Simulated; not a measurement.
## SrC2 under changes of volume

One of the cells (19.089 Å³/atom); the others are scaled copies at fixed shape and fractional positions:

```xyz
3
Lattice="-2.0572 2.0572 3.3830 2.0572 -2.0572 3.3830 2.0572 2.0572 -3.3830" Properties=species:S:1:pos:R:3 pbc="T T T"
Sr    0.0000    0.0000    0.0000
C     0.0000    0.0000    3.9784
C     0.0000    0.0000    2.7876
```

* Program: an electronic-structure code
* Functional: PBE
* Potentials or basis: all-electron LAPW, scalar-relativistic
* Basis error allowed: 0.001 eV/atom
* k mesh: 9 × 9 × 9
* Occupations: fermi-dirac, width 0.05 eV
* Spin: no spin polarisation

```tsv
volume (Å³/atom)	energy over the lowest point (meV/atom)	pressure (GPa)	gap on the mesh (eV)	largest force (eV/Å)
17.943	?	?	?	?
18.325	74.44	11.3	1.92	8.262
18.707	50.30	9.0	1.95	7.368
19.089	31.21	7.0	1.98	6.524
19.470	16.72	5.2	2.00	5.726
19.852	6.44	3.5	2.03	4.972
20.234	0.00	1.9	2.05	4.259
```

**Question.** What does the run at 17.943 Å³/atom give?

**Answer.** Energy over the lowest point 104.12 meV/atom; pressure 13.7 GPa; gap on the mesh 1.88 eV; largest force 9.209 eV/Å.

Worked out: A Birch-Murnaghan fit of order 3 (a polynomial in V^(-2/3)) to the other rows has its minimum at 20.76 Å³/atom, just outside them, with B0 = V·E''(V) = 72 GPa and B' = 3.7 at fixed shape and positions, which overstates the stiffness. It gives 104.07 meV/atom at 17.943 Å³/atom, against the run's 104.12, and -dE/dV = 13.7 GPa, against 13.7. A straight line through the other rows of the gap, of slope 1.31 eV per unit of ln V, extrapolates to 1.89 eV, against the run's 1.88.

Energies are extrapolated to zero smearing.

Caveats: an odd mesh through Γ misses points on the zone boundary, where band edges often lie; forces of over 1 eV/Å show positions far from the minimum, so gaps and moduli don't describe the material at rest. Spin-orbit coupling on Sr is left out.

Timing: 7 timed runs behind this (PBE single point; inputs of 3 atoms) took 60 to 62 s of wall time each (median 61 s), on 2 threads of Arm Neoverse V1. Launch command: `dft run input.yaml --threads 2 --pin off --max-ram 6144MiB --backend cpu --events-out ev --progress --plain --runs-dir out`. The hosts were shared with other jobs. The program was a development build.
